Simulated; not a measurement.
# GaSiH3 (singlet): PBE, r2SCAN, PBE0, B3LYP, wB97M-V, B2PLYP over vertical spin and charge gaps and displaced geometries, cc-pVDZ

Aim: run GaSiH3 (singlet) with these functionals over vertical spin and charge gaps and displaced geometries, and hold them against the top wave-function level at the same points.

The runs use an electronic-structure code, Gaussian basis; cc-pVDZ, all electrons in the functionals, frozen cores in the correlation of double hybrids and RPA.

Plan: PBE, r2SCAN, PBE0, B3LYP, wB97M-V, B2PLYP, at charge 0, singlet; charge 0, triplet; charge 1, doublet; displaced geometry v1; displaced geometry v2.

17 further runs of the same task are left out: 1 for a known fault of the program, 7 that didn't finish, 9 set aside as unsound or not needed.

### Step 1. The system

The geometry is a PBE0/def2-TZVP stationary point (not a proven minimum). No spin-orbit coupling is included. The filled d shell of Ga may be among the frozen orbitals whatever the setting's name suggests; the logs give the count.

5 atoms, charge 0, spin multiplicity 1.

Atoms are counted from 1 here; the program's logs count them from 0.

Bond lengths: Si1–Ga2 2.530 Å, Si1–H3 1.527 Å, Ga2–H4 1.582 Å, Ga2–H5 1.583 Å. Angles: Ga2–Si1–H3 91.5°, Si1–Ga2–H4 124.5°, Si1–Ga2–H5 119.7°, H4–Ga2–H5 115.8°.

As a file:

```xyz
5
charge 0, multiplicity 1
Si    0.00000   -0.09154    1.81448
Ga    0.00000    0.01572   -0.71370
H     0.00000    1.43164    1.91998
H     0.00000    1.35649   -1.55380
H     0.00000   -1.32472   -1.55595
```

No dispersion term is added; wB97M-V holds VV10 nonlocal correlation. B3LYP takes the VWN-RPA correlation.

The geometry shown and the zero of energy belong to the point charge 0, singlet. The yardstick, RCCSDT(Q), and other wave-function levels (R restricted, U unrestricted, valence and pair active spaces) come from earlier runs.

### Step 2. PBE, charge 0, singlet

File in.yaml:

```yaml
crystal:
  periodic: [false, false, false]
  atoms:
    - {symbol: Si, position_ang: [0.000000, -0.091539, 1.814482]}
    - {symbol: Ga, position_ang: [0.000000, 0.015718, -0.713702]}
    - {symbol: H, position_ang: [0.000000, 1.431644, 1.919982]}
    - {symbol: H, position_ang: [0.000000, 1.356491, -1.553803]}
    - {symbol: H, position_ang: [0.000000, -1.324715, -1.555955]}
basis:
  gaussian: {orbitals: cc-pVDZ}
magnetization: {spin_polarized: true, initial_magnetization: 0}
hamiltonian: {xc: {name: PBE}}
output: {orbitals: {seedname: orbitals}}
```

Launch:

```console
dft run in.yaml --threads 1 --pin off --events-out ev --progress --plain --max-ram 2393MiB
```

The log of the run, shortened:

```text
Functional definition: PBE
  name "PBE"
  cite "Perdew, Burke & Ernzerhof, Phys. Rev. Lett. 77, 3865 (1996) doi:10.1103/PhysRevLett.77.3865"
  parent pbe
[...]
790 factors; their error is unknown
[...]
mean field -60288.58610598 eV, -2215.5646743232 hartree, gradient 1.3e-5 eV, S^2 0.434295; 7 other end points of the search recorded, 0 dependent functions left out
reference -60288.58614444 eV, -2215.5646757367 hartree; 24, 24 occupied and 36, 36 virtual orbitals, 790 factors
Total energy: -60288.58614444 eV, -2215.5646757367 hartree
```

It took 7 s on 1 thread of AMD EPYC, shared host.

From the report: ⟨S²⟩ of the determinant 0.434 (pure singlet: 0.00).

### Step 3. PBE, charge 0, triplet

in.yaml: that of step 2 with these lines changed.

```diff
@@ -10,3 +10,3 @@
   gaussian: {orbitals: cc-pVDZ}
-magnetization: {spin_polarized: true, initial_magnetization: 0}
+magnetization: {spin_polarized: true, initial_magnetization: 2}
 hamiltonian: {xc: {name: PBE}}
```

The command is unchanged.

The log of the run, shortened:

```text
Functional definition: PBE
  name "PBE"
  cite "Perdew, Burke & Ernzerhof, Phys. Rev. Lett. 77, 3865 (1996) doi:10.1103/PhysRevLett.77.3865"
  parent pbe
[...]
790 factors; their error is unknown
[...]
mean field -60288.32888107 eV, -2215.5552214821 hartree, gradient 5.7e-5 eV, S^2 2.003944; 0 other end points of the search recorded, 0 dependent functions left out
reference -60288.32892123 eV, -2215.5552229581 hartree; 25, 23 occupied and 35, 37 virtual orbitals, 790 factors
Total energy: -60288.32892123 eV, -2215.5552229581 hartree
```

Wall time 2.7 s (1 thread of AMD EPYC, shared host).

From the report: ⟨S²⟩ of the determinant 2.004 (pure triplet: 2.00).

From charge 0, singlet: +5.9 kcal/mol.

### Step 4. PBE, charge 1, doublet

in.yaml: that of step 3 with these lines changed.

```diff
@@ -10,3 +10,4 @@
   gaussian: {orbitals: cc-pVDZ}
-magnetization: {spin_polarized: true, initial_magnetization: 2}
+total_charge: 1
+magnetization: {spin_polarized: true, initial_magnetization: 1}
 hamiltonian: {xc: {name: PBE}}
```

The command is unchanged.

The log of the run, shortened:

```text
Functional definition: PBE
  name "PBE"
  cite "Perdew, Burke & Ernzerhof, Phys. Rev. Lett. 77, 3865 (1996) doi:10.1103/PhysRevLett.77.3865"
  parent pbe
[...]
790 factors; their error is unknown
[...]
mean field -60280.37646853 eV, -2215.2629757117 hartree, gradient 1.4e-5 eV, S^2 0.754110; 11 other end points of the search recorded, 0 dependent functions left out
reference -60280.37650817 eV, -2215.2629771686 hartree; 24, 23 occupied and 36, 37 virtual orbitals, 790 factors
Total energy: -60280.37650817 eV, -2215.2629771686 hartree
```

Run time: 12 s. Hardware: 1 thread of AMD EPYC, shared host.

From the report: ⟨S²⟩ of the determinant 0.754 (pure doublet: 0.75).

From charge 0, singlet: +189.3 kcal/mol.

### Step 5. PBE, displaced geometry v1

File in.yaml:

```yaml
crystal:
  periodic: [false, false, false]
  atoms:
    - {symbol: Si, position_ang: [0.001641, -0.080578, 1.823726]}
    - {symbol: Ga, position_ang: [0.000808, 0.010537, -0.715611]}
    - {symbol: H, position_ang: [0.048772, 1.485773, 1.875459]}
    - {symbol: H, position_ang: [-0.054005, 1.347806, -1.568523]}
    - {symbol: H, position_ang: [-0.096389, -1.317221, -1.622165]}
basis:
  gaussian: {orbitals: cc-pVDZ}
magnetization: {spin_polarized: true, initial_magnetization: 0}
hamiltonian: {xc: {name: PBE}}
output: {orbitals: {seedname: orbitals}}
```

Same command.

The log of the run, shortened:

```text
Functional definition: PBE
  name "PBE"
  cite "Perdew, Burke & Ernzerhof, Phys. Rev. Lett. 77, 3865 (1996) doi:10.1103/PhysRevLett.77.3865"
  parent pbe
[...]
790 factors; their error is unknown
[...]
mean field -60288.57436721 eV, -2215.5642429317 hartree, gradient 2.9e-5 eV, S^2 0.377910; 5 other end points of the search recorded, 0 dependent functions left out
reference -60288.57440563 eV, -2215.5642443434 hartree; 24, 24 occupied and 36, 36 virtual orbitals, 790 factors
Total energy: -60288.57440563 eV, -2215.5642443434 hartree
```

Run time: 6 s. Hardware: 1 thread of AMD EPYC, shared host.

From the report: ⟨S²⟩ of the determinant 0.378 (pure singlet: 0.00).

From charge 0, singlet: +0.3 kcal/mol.

### Step 6. PBE, displaced geometry v2

File in.yaml:

```yaml
crystal:
  periodic: [false, false, false]
  atoms:
    - {symbol: Si, position_ang: [0.116022, -0.095312, 1.807027]}
    - {symbol: Ga, position_ang: [-0.048853, 0.020319, -0.709563]}
    - {symbol: H, position_ang: [0.027768, 1.403821, 1.915941]}
    - {symbol: H, position_ang: [0.110876, 1.273398, -1.539630]}
    - {symbol: H, position_ang: [0.007818, -1.426941, -1.644665]}
basis:
  gaussian: {orbitals: cc-pVDZ}
magnetization: {spin_polarized: true, initial_magnetization: 0}
hamiltonian: {xc: {name: PBE}}
output: {orbitals: {seedname: orbitals}}
```

Same command.

The log of the run, shortened:

```text
Functional definition: PBE
  name "PBE"
  cite "Perdew, Burke & Ernzerhof, Phys. Rev. Lett. 77, 3865 (1996) doi:10.1103/PhysRevLett.77.3865"
  parent pbe
[...]
790 factors; their error is unknown
[...]
mean field -60288.42472467 eV, -2215.5587436697 hartree, gradient 1.7e-5 eV, S^2 0.406962; 5 other end points of the search recorded, 0 dependent functions left out
reference -60288.42476322 eV, -2215.5587450863 hartree; 24, 24 occupied and 36, 36 virtual orbitals, 790 factors
Total energy: -60288.42476322 eV, -2215.5587450863 hartree
```

Wall time 5.5 s (1 thread of AMD EPYC, shared host).

From the report: ⟨S²⟩ of the determinant 0.407 (pure singlet: 0.00).

From charge 0, singlet: +3.7 kcal/mol.

### Step 7. r2SCAN, charge 0, singlet

File in.yaml:

```yaml
crystal:
  periodic: [false, false, false]
  atoms:
    - {symbol: Si, position_ang: [0.000000, -0.091539, 1.814482]}
    - {symbol: Ga, position_ang: [0.000000, 0.015718, -0.713702]}
    - {symbol: H, position_ang: [0.000000, 1.431644, 1.919982]}
    - {symbol: H, position_ang: [0.000000, 1.356491, -1.553803]}
    - {symbol: H, position_ang: [0.000000, -1.324715, -1.555955]}
basis:
  gaussian: {orbitals: cc-pVDZ}
magnetization: {spin_polarized: true, initial_magnetization: 0}
hamiltonian: {xc: {name: r2SCAN}}
output: {forces: true}
```

Same command.

The log of the run:

```text
Functional definition: r2SCAN
  name "r2SCAN"
  cite "Furness, Kaplan, Ning, Perdew & Sun, J. Phys. Chem. Lett. 11, 8208 (2020) doi:10.1021/acs.jpclett.0c02405"
  cite "Furness, Kaplan, Ning, Perdew & Sun, J. Phys. Chem. Lett. 11, 9248 (2020) doi:10.1021/acs.jpclett.0c03077"
  parent r2scan
  parameter k0 = 0.174
  parameter k1 = 0.065
  parameter a1 = 4.9479
  exchange = r2scan_x(k0 = k0, k1 = k1, a1 = a1)
  correlation = r2scan_c
790 factors; their error is unknown
mean field evaluation 1: about -60298.7743 eV, gradient 9.8e0 eV
mean field evaluation 2: about -60299.1734 eV, gradient 6.4e0 eV
mean field evaluation 4: about -60299.4701 eV, gradient 1.7e-1 eV
mean field evaluation 8: about -60299.4546 eV, gradient 8.2e-3 eV
mean field evaluation 16: about -60299.5185 eV, gradient 5.0e-1 eV
mean field evaluation 32: about -60299.4546 eV, gradient 2.1e-2 eV
mean field -60299.61926377 eV, -2215.9701353937 hartree, gradient 1.5e-5 eV, S^2 0.632609; 6 other end points of the search recorded, 0 dependent functions left out
the calculation of the forces begins
reference -60299.61927771 eV, -2215.9701359059 hartree; 24, 24 occupied and 36, 36 virtual orbitals, 790 factors
Total energy: -60299.61927771 eV, -2215.9701359059 hartree
Atom 0 at     0.000000    -0.091539     1.814482 Å, force    -0.000000     0.132513    -0.569715 eV/Å
Atom 1 at     0.000000     0.015718    -0.713702 Å, force     0.000000    -0.297133     0.034769 eV/Å
Atom 2 at     0.000000     1.431644     1.919982 Å, force     0.000000     0.116784     0.275192 eV/Å
Atom 3 at     0.000000     1.356491    -1.553803 Å, force    -0.000000    -0.001005     0.186380 eV/Å
Atom 4 at     0.000000    -1.324715    -1.555955 Å, force    -0.000000     0.048841     0.073374 eV/Å
Dipole moment:     0.000000     0.036301     0.037001 e Å
```

Wall time 22 s (1 thread of AMD EPYC, shared host).

From the report: ⟨S²⟩ of the determinant 0.633 (pure singlet: 0.00). The determinant is far from a pure spin state, so its energy mixes those of several spin states (harmless only where they are near-degenerate, as at dissociation).

### Step 8. r2SCAN, charge 0, triplet

in.yaml: that of step 7 with these lines changed.

```diff
@@ -10,3 +10,3 @@
   gaussian: {orbitals: cc-pVDZ}
-magnetization: {spin_polarized: true, initial_magnetization: 0}
+magnetization: {spin_polarized: true, initial_magnetization: 2}
 hamiltonian: {xc: {name: r2SCAN}}
```

Launched as before.

The log of the run:

```text
Functional definition: r2SCAN
  name "r2SCAN"
  cite "Furness, Kaplan, Ning, Perdew & Sun, J. Phys. Chem. Lett. 11, 8208 (2020) doi:10.1021/acs.jpclett.0c02405"
  cite "Furness, Kaplan, Ning, Perdew & Sun, J. Phys. Chem. Lett. 11, 9248 (2020) doi:10.1021/acs.jpclett.0c03077"
  parent r2scan
  parameter k0 = 0.174
  parameter k1 = 0.065
  parameter a1 = 4.9479
  exchange = r2scan_x(k0 = k0, k1 = k1, a1 = a1)
  correlation = r2scan_c
790 factors; their error is unknown
mean field evaluation 1: about -60298.5782 eV, gradient 1.0e1 eV
mean field evaluation 2: about -60298.9489 eV, gradient 7.2e0 eV
mean field evaluation 4: about -60299.4036 eV, gradient 9.8e-1 eV
mean field evaluation 8: about -60299.3997 eV, gradient 3.5e-2 eV
mean field evaluation 16: about -60299.3998 eV, gradient 7.6e-5 eV
mean field -60299.39976667 eV, -2215.9620690239 hartree, gradient 3.3e-5 eV, S^2 2.008520; 0 other end points of the search recorded, 0 dependent functions left out
the calculation of the forces begins
reference -60299.39978071 eV, -2215.9620695400 hartree; 25, 23 occupied and 35, 37 virtual orbitals, 790 factors
Total energy: -60299.39978071 eV, -2215.9620695400 hartree
Atom 0 at     0.000000    -0.091539     1.814482 Å, force     0.000000     0.756623    -1.615707 eV/Å
Atom 1 at     0.000000     0.015718    -0.713702 Å, force     0.000000    -0.814349     0.216855 eV/Å
Atom 2 at     0.000000     1.431644     1.919982 Å, force    -0.000000    -0.070119     0.729329 eV/Å
Atom 3 at     0.000000     1.356491    -1.553803 Å, force    -0.000000     0.078005     0.489399 eV/Å
Atom 4 at     0.000000    -1.324715    -1.555955 Å, force    -0.000000     0.049841     0.180125 eV/Å
Dipole moment:     0.000000     0.016575     0.021619 e Å
```

Run time: 7.5 s. Hardware: 1 thread of AMD EPYC, shared host.

From the report: ⟨S²⟩ of the determinant 2.009 (pure triplet: 2.00).

From charge 0, singlet: +5.1 kcal/mol.

### Step 9. r2SCAN, charge 1, doublet

in.yaml: that of step 8 with these lines changed.

```diff
@@ -10,4 +10,4 @@
   gaussian: {orbitals: cc-pVDZ}
-magnetization: {spin_polarized: true, initial_magnetization: 2}
+total_charge: 1
+magnetization: {spin_polarized: true, initial_magnetization: 1}
 hamiltonian: {xc: {name: r2SCAN}}
-output: {forces: true}
```

Same command.

The log of the run, shortened:

```text
Functional definition: r2SCAN
  name "r2SCAN"
  cite "Furness, Kaplan, Ning, Perdew & Sun, J. Phys. Chem. Lett. 11, 8208 (2020) doi:10.1021/acs.jpclett.0c02405"
  cite "Furness, Kaplan, Ning, Perdew & Sun, J. Phys. Chem. Lett. 11, 9248 (2020) doi:10.1021/acs.jpclett.0c03077"
  parent r2scan
[...]
790 factors; their error is unknown
[...]
mean field -60291.27905833 eV, -2215.6636384970 hartree, gradient 1.2e-5 eV, S^2 0.759732; 5 other end points of the search recorded, 0 dependent functions left out
reference -60291.27907252 eV, -2215.6636390183 hartree; 24, 23 occupied and 36, 37 virtual orbitals, 790 factors
Total energy: -60291.27907252 eV, -2215.6636390183 hartree
```

It took 15 s on 1 thread of AMD EPYC, shared host.

From the report: ⟨S²⟩ of the determinant 0.760 (pure doublet: 0.75).

From charge 0, singlet: +192.3 kcal/mol.

### Step 10. r2SCAN, displaced geometry v1

File in.yaml:

```yaml
crystal:
  periodic: [false, false, false]
  atoms:
    - {symbol: Si, position_ang: [0.001641, -0.080578, 1.823726]}
    - {symbol: Ga, position_ang: [0.000808, 0.010537, -0.715611]}
    - {symbol: H, position_ang: [0.048772, 1.485773, 1.875459]}
    - {symbol: H, position_ang: [-0.054005, 1.347806, -1.568523]}
    - {symbol: H, position_ang: [-0.096389, -1.317221, -1.622165]}
basis:
  gaussian: {orbitals: cc-pVDZ}
magnetization: {spin_polarized: true, initial_magnetization: 0}
hamiltonian: {xc: {name: r2SCAN}}
```

Same command.

The log of the run, shortened:

```text
Functional definition: r2SCAN
  name "r2SCAN"
  cite "Furness, Kaplan, Ning, Perdew & Sun, J. Phys. Chem. Lett. 11, 8208 (2020) doi:10.1021/acs.jpclett.0c02405"
  cite "Furness, Kaplan, Ning, Perdew & Sun, J. Phys. Chem. Lett. 11, 9248 (2020) doi:10.1021/acs.jpclett.0c03077"
  parent r2scan
[...]
790 factors; their error is unknown
[...]
mean field -60299.57930437 eV, -2215.9686669129 hartree, gradient 9.3e-6 eV, S^2 0.594846; 5 other end points of the search recorded, 0 dependent functions left out
reference -60299.57931826 eV, -2215.9686674232 hartree; 24, 24 occupied and 36, 36 virtual orbitals, 790 factors
Total energy: -60299.57931826 eV, -2215.9686674232 hartree
```

Wall time 14 s (1 thread of AMD EPYC, shared host).

From the report: ⟨S²⟩ of the determinant 0.595 (pure singlet: 0.00). The determinant is far from a pure spin state, so its energy mixes those of several spin states (harmless only where they are near-degenerate, as at dissociation).

From charge 0, singlet: +0.9 kcal/mol.

### Step 11. r2SCAN, displaced geometry v2

File in.yaml:

```yaml
crystal:
  periodic: [false, false, false]
  atoms:
    - {symbol: Si, position_ang: [0.116022, -0.095312, 1.807027]}
    - {symbol: Ga, position_ang: [-0.048853, 0.020319, -0.709563]}
    - {symbol: H, position_ang: [0.027768, 1.403821, 1.915941]}
    - {symbol: H, position_ang: [0.110876, 1.273398, -1.539630]}
    - {symbol: H, position_ang: [0.007818, -1.426941, -1.644665]}
basis:
  gaussian: {orbitals: cc-pVDZ}
magnetization: {spin_polarized: true, initial_magnetization: 0}
hamiltonian: {xc: {name: r2SCAN}}
```

Same command.

The log of the run, shortened:

```text
Functional definition: r2SCAN
  name "r2SCAN"
  cite "Furness, Kaplan, Ning, Perdew & Sun, J. Phys. Chem. Lett. 11, 8208 (2020) doi:10.1021/acs.jpclett.0c02405"
  cite "Furness, Kaplan, Ning, Perdew & Sun, J. Phys. Chem. Lett. 11, 9248 (2020) doi:10.1021/acs.jpclett.0c03077"
  parent r2scan
[...]
790 factors; their error is unknown
[...]
mean field -60299.44190056 eV, -2215.9636174160 hartree, gradient 1.4e-5 eV, S^2 0.614753; 5 other end points of the search recorded, 0 dependent functions left out
reference -60299.44191446 eV, -2215.9636179268 hartree; 24, 24 occupied and 36, 36 virtual orbitals, 790 factors
Total energy: -60299.44191446 eV, -2215.9636179268 hartree
```

Wall time 15 s (1 thread of AMD EPYC, shared host).

From the report: ⟨S²⟩ of the determinant 0.615 (pure singlet: 0.00). The determinant is far from a pure spin state, so its energy mixes those of several spin states (harmless only where they are near-degenerate, as at dissociation).

From charge 0, singlet: +4.1 kcal/mol.

### Step 12. PBE0, charge 0, singlet

File in.yaml:

```yaml
crystal:
  periodic: [false, false, false]
  atoms:
    - {symbol: Si, position_ang: [0.000000, -0.091539, 1.814482]}
    - {symbol: Ga, position_ang: [0.000000, 0.015718, -0.713702]}
    - {symbol: H, position_ang: [0.000000, 1.431644, 1.919982]}
    - {symbol: H, position_ang: [0.000000, 1.356491, -1.553803]}
    - {symbol: H, position_ang: [0.000000, -1.324715, -1.555955]}
basis:
  gaussian: {orbitals: cc-pVDZ}
magnetization: {spin_polarized: true, initial_magnetization: 0}
hamiltonian: {xc: {name: PBE0}}
output: {forces: true, orbitals: {seedname: orbitals}}
```

The command is unchanged.

The log of the run:

```text
Functional definition: PBE0
  name "PBE0"
  cite "Adamo & Barone, J. Chem. Phys. 110, 6158 (1999) doi:10.1063/1.478522"
  cite "Perdew, Burke & Ernzerhof, Phys. Rev. Lett. 77, 3865 (1996) doi:10.1103/PhysRevLett.77.3865"
  parent pbe
  parameter a = 0.25
  parameter kappa = 0.804
  parameter beta = 0.06672455060314922
  exchange = (1 - a)*pbe_x(kappa = kappa, mu = beta*pi^2/3) + a*exact_x
  correlation = pbe_c(beta = beta)
636 factors; integrals over basis functions are off by at most 1.3e-3 eV
mean field evaluation 1: about -60289.9771 eV, gradient 7.9e0 eV
mean field evaluation 2: about -60290.3528 eV, gradient 3.7e0 eV
mean field evaluation 4: about -60290.4554 eV, gradient 7.7e-1 eV
mean field evaluation 8: about -60290.4858 eV, gradient 2.1e-2 eV
mean field evaluation 16: about -60290.5221 eV, gradient 3.2e-1 eV
mean field evaluation 32: about -60290.4858 eV, gradient 3.7e-3 eV
mean field -60290.55190905 eV, -2215.6369162537 hartree, gradient 1.9e-5 eV, S^2 0.451525; 6 other end points of the search recorded, 0 dependent functions left out
the calculation of the forces begins
reference -60290.55193786 eV, -2215.6369173123 hartree; 24, 24 occupied and 36, 36 virtual orbitals, 636 factors
Total energy: -60290.55193786 eV, -2215.6369173123 hartree
Atom 0 at     0.000000    -0.091539     1.814482 Å, force    -0.000000     0.017560    -0.365813 eV/Å
Atom 1 at     0.000000     0.015718    -0.713702 Å, force     0.000000    -0.204615     0.054580 eV/Å
Atom 2 at     0.000000     1.431644     1.919982 Å, force     0.000000     0.156946     0.202504 eV/Å
Atom 3 at     0.000000     1.356491    -1.553803 Å, force    -0.000000     0.053760     0.094089 eV/Å
Atom 4 at     0.000000    -1.324715    -1.555955 Å, force    -0.000000    -0.023651     0.014639 eV/Å
Dipole moment:     0.000000     0.038155     0.038526 e Å
```

Wall time 9 s (1 thread of AMD EPYC, shared host).

From the report: ⟨S²⟩ of the determinant 0.452 (pure singlet: 0.00).

### Step 13. PBE0, charge 0, triplet

in.yaml: that of step 12 with these lines changed.

```diff
@@ -10,3 +10,3 @@
   gaussian: {orbitals: cc-pVDZ}
-magnetization: {spin_polarized: true, initial_magnetization: 0}
+magnetization: {spin_polarized: true, initial_magnetization: 2}
 hamiltonian: {xc: {name: PBE0}}
```

Launched as before.

The log of the run:

```text
Functional definition: PBE0
  name "PBE0"
  cite "Adamo & Barone, J. Chem. Phys. 110, 6158 (1999) doi:10.1063/1.478522"
  cite "Perdew, Burke & Ernzerhof, Phys. Rev. Lett. 77, 3865 (1996) doi:10.1103/PhysRevLett.77.3865"
  parent pbe
  parameter a = 0.25
  parameter kappa = 0.804
  parameter beta = 0.06672455060314922
  exchange = (1 - a)*pbe_x(kappa = kappa, mu = beta*pi^2/3) + a*exact_x
  correlation = pbe_c(beta = beta)
636 factors; integrals over basis functions are off by at most 1.3e-3 eV
mean field evaluation 1: about -60289.6739 eV, gradient 8.2e0 eV
mean field evaluation 2: about -60290.0893 eV, gradient 4.0e0 eV
mean field evaluation 4: about -60290.2151 eV, gradient 9.0e-1 eV
mean field evaluation 8: about -60290.2556 eV, gradient 5.8e-2 eV
mean field evaluation 16: about -60290.2559 eV, gradient 9.3e-4 eV
mean field -60290.25590627 eV, -2215.6260383522 hartree, gradient 7.7e-5 eV, S^2 2.006036; 0 other end points of the search recorded, 0 dependent functions left out
the calculation of the forces begins
reference -60290.25593622 eV, -2215.6260394529 hartree; 25, 23 occupied and 35, 37 virtual orbitals, 636 factors
Total energy: -60290.25593622 eV, -2215.6260394529 hartree
Atom 0 at     0.000000    -0.091539     1.814482 Å, force     0.000000     0.718172    -1.569000 eV/Å
Atom 1 at     0.000000     0.015718    -0.713702 Å, force    -0.000000    -0.798335     0.231840 eV/Å
Atom 2 at     0.000000     1.431644     1.919982 Å, force    -0.000000    -0.040050     0.733289 eV/Å
Atom 3 at     0.000000     1.356491    -1.553803 Å, force     0.000000     0.139852     0.452080 eV/Å
Atom 4 at     0.000000    -1.324715    -1.555955 Å, force    -0.000000    -0.019639     0.151791 eV/Å
Dipole moment:     0.000000     0.013945     0.005857 e Å
```

Wall time 4.8 s (1 thread of AMD EPYC, shared host).

From the report: ⟨S²⟩ of the determinant 2.006 (pure triplet: 2.00).

From charge 0, singlet: +6.8 kcal/mol.

(Continued in part 2 of 3.)
